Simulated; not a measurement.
# CoIr (P-6m2): a series of runs

The runs below take CoIr through single point, with PBE.

Everything below comes from runs of the program. Logs are shortened: lines on timing, memory, paths and dates and some standing lists are left out, and cuts for length are marked.

## 1. Starting point

It takes space group P-6m2 (No. 187, hexagonal). The conventional cell has a = 2.675 Å, b = 2.675 Å, c = 4.103 Å, α = 90.00°, β = 90.00°, γ = 120.00°. Ir (site symmetry -6m2) has 6 Co at 2.57 Å and 6 Ir at 2.67 Å as nearest neighbours. Around Co (site symmetry -6m2) lie 6 Ir at 2.57 Å and 6 Co at 2.67 Å.

The cell comes from a database or a generator and needn't be the stable form of this composition.

## 2. Single point, PBE, collinear spin, ferromagnetic start, 11.95 Å³/atom (volume scaled by 0.94)

input.yaml

```yaml
crystal:
  lattice:
    - [2.620040032, 0.0, 0.0]
    - [-1.3100200161, 2.2690212267, 0.0]
    - [0.0, 0.0, 4.0187725823]
  atoms:
    - { symbol: Ir, position: [0.6666666667, 0.3333333333, 0.5], spin: 0.6 }
    - { symbol: Co, position: [0.0, 0.0, 0.0], spin: 2.0 }
kpoints:
  mp_grid: { grid: [11, 11, 7] }
scf:
  occupations: { method: fermi_dirac, width: 0.05 }
hamiltonian:
  xc: pbe
  pseudopotentials: { kind: all_electron, lapw: { basis_error: 0.0005 } }
magnetization:
  spin_polarized: true
output:
  forces: true
  stress: true
  eigenvalues: true
```

Potentials or basis: all-electron LAPW, scalar-relativistic.

Run with:

```sh
> dft run input.yaml --threads 2 --pin off --max-ram 6144MiB --backend cpu --events-out ev --progress --plain --runs-dir out
```

Standard output:

```text
Warning: RAYON_NUM_THREADS=2 ignored (pool sized by the plan → 2); use --threads N
LAPW: plane waves up to 9.513 Å⁻¹, error target 5.0e-4 eV per atom; small_component_spin mean_spin; Co in spheres of 1.224 Å, 17 of its electrons in bands, Dirac shells []; Ir in spheres of 1.291 Å, 47 of its electrons in bands, Dirac shells [] (how accurate: hamiltonian.pseudopotentials.lapw.basis_error, Limitations)
Engine: dft, x86_64-unknown-linux-gnu
Pseudopotentials: kind: all_electron
Pseudopotential: Ir, LAPW, valence charge 47, lapw/all_electron/scalar/gaussian/Ir, Koelling and Harmon's equation, gaussian nucleus
Pseudopotential: Co, LAPW, valence charge 17, lapw/all_electron/scalar/gaussian/Co, Koelling and Harmon's equation, gaussian nucleus
Functional definition: PBE
  parameter kappa = 0.804
  parameter beta = 0.06672455060314922
  exchange = pbe_x(kappa = kappa, mu = beta*pi^2/3)
  correlation = pbe_c(beta = beta)
Crystal: 2 atoms, lattice volume = 23.891 Å³
Basis set: ecut = 344.80141726932624 eV, 313 PW (Γ), exchange–correlation at level 2
Bands: 40, of which v1, the nominal top of the filled ones, is band 32 counted from 1 (31 counted from 0)
Symmetry: 12 space group operations
Space group: P-6m2 (ITA 187), of the structure as read, at distance tolerance 2.9e-5 Å
Magnetic group: BNS 187.209 (UNI 1439), of the structure as read, at distance tolerance 2.9e-5 Å
k-points: 64 of 847 (time reversal used)
Non-local potential: Ir, projectors of the file, none
Non-local potential: Co, projectors of the file, none
Initial density: superposition of atomic densities (chi_scale 0.1, normalization cell)
Starting moments: Σ|m| = 2.6 μB on 2 of 2 sites
Initial wavefunctions: plane waves of lowest kinetic energy (no species holds an atomic orbital)
Functional: x = pbe(κ = 0.804, μ = 0.2195149727645171), c = pbe(β = 0.06672455060314922)
iter 1 solved again at ethr=6.75e-4 eV; its pass at ethr=1.00e-1 eV (dr2=4.32e-1 eV) is discarded
SCF iter   1: F=—  HF=-522943.280675 eV  |F-HF|=—  |Δ(HF+E_count)|=         —  Δρ=3.17e-2 (↑2.71e-2 ↓3.17e-2)  dr2=4.32e-1  dr2_m=1.42e-1  M=1.514 μB ∫|m|=1.558 μB  β_m=0.30  ethr=6.75e-4  ⟨swp⟩=2.4  Hψ=31897  notcnv=0
Mixer restart at iter 1: flushing history
[... 10 lines left out ...]
SCF iter   8: F=—  HF=-522943.366258 eV  |F-HF|=—  |Δ(HF+E_count)|=   2.03e-5  Δρ=1.08e-4 (↑1.01e-4 ↓1.08e-4)  dr2=2.05e-5  dr2_m=7.95e-7  M=1.327 μB ∫|m|=1.438 μB  β_m=0.92  ethr=2.07e-7  ⟨swp⟩=2.0  Hψ=14550  notcnv=0
SCF iter   9: F=—  HF=-522943.366259 eV  |F-HF|=—  |Δ(HF+E_count)|=   9.32e-7  Δρ=3.15e-5 (↑2.80e-5 ↓3.15e-5)  dr2=4.08e-7  dr2_m=1.24e-7  M=1.329 μB ∫|m|=1.440 μB  β_m=0.96  ethr=3.21e-8  ⟨swp⟩=2.1  Hψ=14567  notcnv=0
SCF iter  10: F=—  HF=-522943.366259 eV  |F-HF|=—  |Δ(HF+E_count)|=   4.31e-7  Δρ=9.98e-6 (↑9.91e-6 ↓9.98e-6)  dr2=8.68e-8  dr2_m=3.42e-9  M=1.330 μB ∫|m|=1.442 μB  β_m=0.97  ethr=6.38e-10  ⟨swp⟩=2.8  Hψ=14983  notcnv=0
SCF iter  11: F=—  HF=-522943.366259 eV  |F-HF|=—  |Δ(HF+E_count)|=   1.92e-8  Δρ=4.13e-6 (↑3.80e-6 ↓4.13e-6)  dr2=1.39e-8  dr2_m=1.24e-10  M=1.330 μB ∫|m|=1.442 μB  β_m=0.92  ethr=1.36e-10  ⟨swp⟩=2.2  Hψ=14573  notcnv=0
SCF iter  12: F=-522943.366259 eV  HF=-522943.366259 eV  |F-HF|=2.33e-9  |Δ(HF+E_count)|=   3.67e-9  Δρ=1.51e-6 (↑1.51e-6 ↓1.31e-6)  dr2=1.67e-9  dr2_m=2.37e-11  M=1.330 μB ∫|m|=1.442 μB  ethr=2.16e-11  ⟨swp⟩=2.0  Hψ=14550  notcnv=0
SCF 1 converged in 12 iterations: F = -522943.366259 eV  dr2 = 1.67e-9
SCF converged after 12 iterations
Magnetization: 1.3302 μB (32.6651 up, 31.3349 down)
Absolute magnetization: 1.4422 μB (∫|ρ↑−ρ↓|)
Spin contamination: 0.0404 ħ² per cell (⟨S²⟩ above its minimum at these occupations)
Per-site moments (μB) at R_I (Å): [(0.15631991066252482, 1.2907664422291538), (1.2169772001539094, 1.2243550926118034)]
Free energy (F): -522943.366259 eV
Harris-Foulkes:  -522943.366259 eV  (|F-HF|=2.33e-9)
Internal energy: -522943.344509 eV  (E = F + TS)
E sigma→0 (E₀):  -522943.355384 eV
Entropy (-TS):   -0.021750 eV (-10.875 meV/atom)
Fermi energy:    27.876550 eV
--- Per-component energies (eV) ---
  E_band       = -5907.758011
  E_kinetic    = 587318.766469
  E_xc         = -11101.810116
  E_electrostatic = -1099160.300861  (all electrons and nuclei)
  E_smearing   = -0.021750  (= −TS)
  E_closure    = 0.000000  (closes the sum)
  E_atoms      = -522926.032473  (free atoms, spherical and without spin; not in F)
  Σ components = -522943.366259   (vs F -522943.366259, Δ=0.00e0)
  Basis errors (estimates in eV, not in F): energy 1.3e-4 per atom: plane waves 1.1e-4 (5.4e-5 summed), levels above the bands 1.9e-145, relativity 2.7e-8, radial functions 2.4e-5, core shells 1.9e-8; eigenvalues (radial functions only) 1.4e-6; not estimated: angular momenta, meshes, grids; target (lapw.basis_error) 5.0e-4; muffin-tin radii Co 1.224 Å, Ir 1.291 Å
--- Forces (eV/Å), atoms counted from 1 ---
  atom   1  Ir     0.00000000     0.00000000     0.00000000
  atom   2  Co    -0.00000000    -0.00000000     0.00000000
  max |Σ_I F_I| component: 1.85e-17 eV/Å
--- Stress (GPa, compression-positive) ---
       23.157911       0.000000       0.000000
        0.000000      23.157911       0.000000
        0.000000       0.000000      26.322203
  P = ⅓ Tr σ = 24.2127 GPa (242.127 kbar)
--- Band table (eV; the first three rows and the last of 128) ---
  k-point 0 ↑: bands = ["-463.1689", "-463.1689", "-463.1507", "-257.6762", "-257.6762", "-257.6639", "-257.6524", "-257.6524", "-68.0379", "-65.0977", "-31.3982", "-31.2029", "-31.2029", "-29.3719", "-29.3565", "-29.3420", "-29.3381", "-29.3381", "-29.3339", "-29.3339", "-21.9592", "-21.5944", "-21.5944", "17.0774", "20.5850", "24.0571", "24.0571", "25.1277", "25.5225", "25.5225", "25.5916", "25.5916", "27.9382", "27.9862", "27.9862", "36.3060", "42.7689", "48.3254", "49.5098", "49.5098"]
  k-point 1 ↑: bands = ["-463.1689", "-463.1689", "-463.1507", "-257.6762", "-257.6762", "-257.6639", "-257.6524", "-257.6524", "-68.0378", "-65.0979", "-31.3967", "-31.2028", "-31.2028", "-29.3719", "-29.3565", "-29.3420", "-29.3381", "-29.3381", "-29.3339", "-29.3339", "-21.9631", "-21.5945", "-21.5945", "17.2768", "20.6595", "23.9743", "23.9743", "25.0372", "25.3647", "25.3647", "25.8530", "25.8530", "27.0949", "27.9942", "27.9942", "37.3795", "42.6745", "47.3442", "49.3529", "49.3529"]
  k-point 2 ↑: bands = ["-463.1689", "-463.1689", "-463.1507", "-257.6762", "-257.6762", "-257.6639", "-257.6524", "-257.6524", "-68.0375", "-65.0983", "-31.3933", "-31.2027", "-31.2027", "-29.3719", "-29.3565", "-29.3420", "-29.3381", "-29.3381", "-29.3340", "-29.3340", "-21.9718", "-21.5947", "-21.5947", "17.7917", "20.8623", "23.8382", "23.8382", "24.7465", "25.1379", "25.1379", "25.5393", "26.3156", "26.3156", "27.9574", "27.9574", "39.5883", "42.5331", "46.3920", "48.6751", "48.6751"]
  k-point 63 ↓: bands = ["-463.1583", "-463.1583", "-463.1367", "-257.6642", "-257.6642", "-257.6467", "-257.6390", "-257.6390", "-66.5416", "-64.9182", "-30.0305", "-29.8412", "-29.8106", "-29.3511", "-29.3427", "-29.3166", "-29.3155", "-29.3143", "-29.3129", "-29.3113", "-22.1640", "-21.9986", "-21.6913", "21.9315", "22.7036", "23.0438", "23.6426", "24.1217", "25.8374", "26.6087", "27.1985", "28.4192", "28.6803", "32.7205", "35.1132", "35.9957", "36.5844", "38.6820", "39.7676", "47.2719"]
```

Wall time 31 s (2 threads of Intel Xeon 6975P-C (Granite Rapids), shared host); peak memory 0.7 GiB.

What came out:

- Free energy: -522943.3663 eV
- Pressure: 24.2 GPa
- Band gap on the k mesh: none (metal or under the smearing width)
- Net moment: 1.33 μB per cell
- Absolute moment: 1.44 μB per cell
- Site moments: Ir +0.16; Co +1.22 μB

## 3. Single point, PBE, collinear spin, ferromagnetic start, 12.20 Å³/atom (volume scaled by 0.96)

Changes to input.yaml since step 2:

```diff
@@ -2,5 +2,5 @@
   lattice:
-    - [2.620040032, 0.0, 0.0]
-    - [-1.3100200161, 2.2690212267, 0.0]
-    - [0.0, 0.0, 4.0187725823]
+    - [2.6384916261, 0.0, 0.0]
+    - [-1.3192458131, 2.2850007759, 0.0]
+    - [0.0, 0.0, 4.0470747302]
   atoms:
```

Potentials or basis: all-electron LAPW, scalar-relativistic.

Run with:

```sh
> dft run input.yaml --threads 2 --pin off --max-ram 6144MiB --backend cpu --events-out ev --progress --plain --runs-dir out
```

Wall time 31 s (2 threads of Intel Xeon 6975P-C (Granite Rapids), shared host); peak memory 0.71 GiB.

It converged, with:

| Quantity | Value |
| --- | --- |
| Free energy | -522943.4314 eV |
| Pressure | 17.1 GPa |
| Band gap on the k mesh | none (metal or under the smearing width) |
| Net moment | 1.49 μB per cell |
| Absolute moment | 1.61 μB per cell |
| Site moments | Ir +0.19; Co +1.35 μB |

## 4. Single point, PBE, collinear spin, ferromagnetic start, 12.45 Å³/atom (volume scaled by 0.98)

Changes to input.yaml since step 3:

```diff
@@ -2,5 +2,5 @@
   lattice:
-    - [2.6384916261, 0.0, 0.0]
-    - [-1.3192458131, 2.2850007759, 0.0]
-    - [0.0, 0.0, 4.0470747302]
+    - [2.6566886951, 0.0, 0.0]
+    - [-1.3283443476, 2.3007598999, 0.0]
+    - [0.0, 0.0, 4.0749864724]
   atoms:
```

Run with:

```sh
> dft run input.yaml --threads 2 --pin off --max-ram 6144MiB --backend cpu --events-out ev --progress --plain --runs-dir out
```

Run time: 32 s. Hardware: 2 threads of Intel Xeon 6975P-C (Granite Rapids), shared host; peak memory 0.71 GiB.

It converged, with:

```
Free energy            : -522943.4759 eV
Pressure               : 11.1 GPa
Band gap on the k mesh : none (metal or under the smearing width)
Net moment             : 1.68 μB per cell
Absolute moment        : 1.82 μB per cell
Site moments           : Ir +0.23; Co +1.50 μB
```

## 5. Single point, PBE, collinear spin, ferromagnetic start, 12.71 Å³/atom

Changes to input.yaml since step 4:

```diff
@@ -2,5 +2,5 @@
   lattice:
-    - [2.6566886951, 0.0, 0.0]
-    - [-1.3283443476, 2.3007598999, 0.0]
-    - [0.0, 0.0, 4.0749864724]
+    - [2.6746398389, 0.0, 0.0]
+    - [-1.3373199195, 2.3163060465, 0.0]
+    - [0.0, 0.0, 4.102521]
   atoms:
```

Run with:

```sh
> dft run input.yaml --threads 2 --pin off --max-ram 6144MiB --backend cpu --events-out ev --progress --plain --runs-dir out
```

Run time: 29 s. Hardware: 2 threads of Intel Xeon 6975P-C (Granite Rapids), shared host; peak memory 0.68 GiB.

The run converged. Its results:

* Free energy: -522943.5023 eV
* Pressure: 5.6 GPa
* Band gap on the k mesh: none (metal or under the smearing width)
* Net moment: 1.85 μB per cell
* Absolute moment: 1.99 μB per cell
* Site moments: Ir +0.28; Co +1.63 μB

## 6. Single point, PBE, collinear spin, ferromagnetic start, 12.96 Å³/atom (volume scaled by 1.02)

Changes to input.yaml since step 5:

```diff
@@ -2,5 +2,5 @@
   lattice:
-    - [2.6746398389, 0.0, 0.0]
-    - [-1.3373199195, 2.3163060465, 0.0]
-    - [0.0, 0.0, 4.102521]
+    - [2.6923532017, 0.0, 0.0]
+    - [-1.3461766009, 2.3316462687, 0.0]
+    - [0.0, 0.0, 4.129690805]
   atoms:
```

Potentials or basis: all-electron LAPW, scalar-relativistic.

Run with:

```sh
> dft run input.yaml --threads 2 --pin off --max-ram 6144MiB --backend cpu --events-out ev --progress --plain --runs-dir out
```

Run time: 29 s. Hardware: 2 threads of Intel Xeon 6975P-C (Granite Rapids), shared host; peak memory 0.68 GiB.

The run converged. Its results:

| Quantity | Value |
| --- | --- |
| Free energy | -522943.5121 eV |
| Pressure | 0.6 GPa |
| Band gap on the k mesh | none (metal or under the smearing width) |
| Net moment | 1.97 μB per cell |
| Absolute moment | 2.11 μB per cell |
| Site moments | Ir +0.31; Co +1.71 μB |

## 7. Single point, PBE, collinear spin, ferromagnetic start, 13.22 Å³/atom (volume scaled by 1.04)

Changes to input.yaml since step 6:

```diff
@@ -2,5 +2,5 @@
   lattice:
-    - [2.6923532017, 0.0, 0.0]
-    - [-1.3461766009, 2.3316462687, 0.0]
-    - [0.0, 0.0, 4.129690805]
+    - [2.7098365046, 0.0, 0.0]
+    - [-1.3549182524, 2.3467872531, 0.0]
+    - [0.0, 0.0, 4.1565077305]
   atoms:
```

Run with:

```sh
> dft run input.yaml --threads 2 --pin off --max-ram 6144MiB --backend cpu --events-out ev --progress --plain --runs-dir out
```

Wall time 25 s (2 threads of Intel Xeon 6975P-C (Granite Rapids), shared host); peak memory 0.65 GiB.

The run converged. Its results:

```yaml
Free_energy: -522943.5065 eV
Pressure: -4.0 GPa
Band_gap_on_the_k_mesh: none (metal or under the smearing width)
Net_moment: 2.07 μB per cell
Absolute_moment: 2.22 μB per cell
Site_moments: Ir +0.35; Co +1.78 μB
```

## 8. Single point, PBE, collinear spin, ferromagnetic start, 13.47 Å³/atom (volume scaled by 1.06)

Changes to input.yaml since step 7:

```diff
@@ -2,5 +2,5 @@
   lattice:
-    - [2.7098365046, 0.0, 0.0]
-    - [-1.3549182524, 2.3467872531, 0.0]
-    - [0.0, 0.0, 4.1565077305]
+    - [2.7270970751, 0.0, 0.0]
+    - [-1.3635485376, 2.3617353457, 0.0]
+    - [0.0, 0.0, 4.1829830159]
   atoms:
```

Run with:

```sh
> dft run input.yaml --threads 2 --pin off --max-ram 6144MiB --backend cpu --events-out ev --progress --plain --runs-dir out
```

Wall time 27 s (2 threads of Intel Xeon 6975P-C (Granite Rapids), shared host); peak memory 0.66 GiB.

Results (log left out):

```
Free energy            : -522943.4872 eV
Pressure               : -8.1 GPa
Band gap on the k mesh : none (metal or under the smearing width)
Net moment             : 2.16 μB per cell
Absolute moment        : 2.32 μB per cell
Site moments           : Ir +0.38; Co +1.84 μB
```

## 9. The reference run

An earlier run on the cell as given: functional PBE; potentials or basis all-electron LAPW, scalar-relativistic; cutoff 305 eV (chosen from the basis error); basis error allowed 0.001 eV/atom; k mesh 11 × 11 × 7; occupations fermi-dirac, width 0.05 eV; collinear spin, ferromagnetic start; starting moments [0.6, 2.0] μB.

- Pressure: 5.6 GPa
- Band gap on the k mesh: none (metal or under the smearing width)
- Net moment: 1.85 μB per cell
- Absolute moment: 1.99 μB per cell
- Site moments: Ir +0.28; Co +1.63 μB
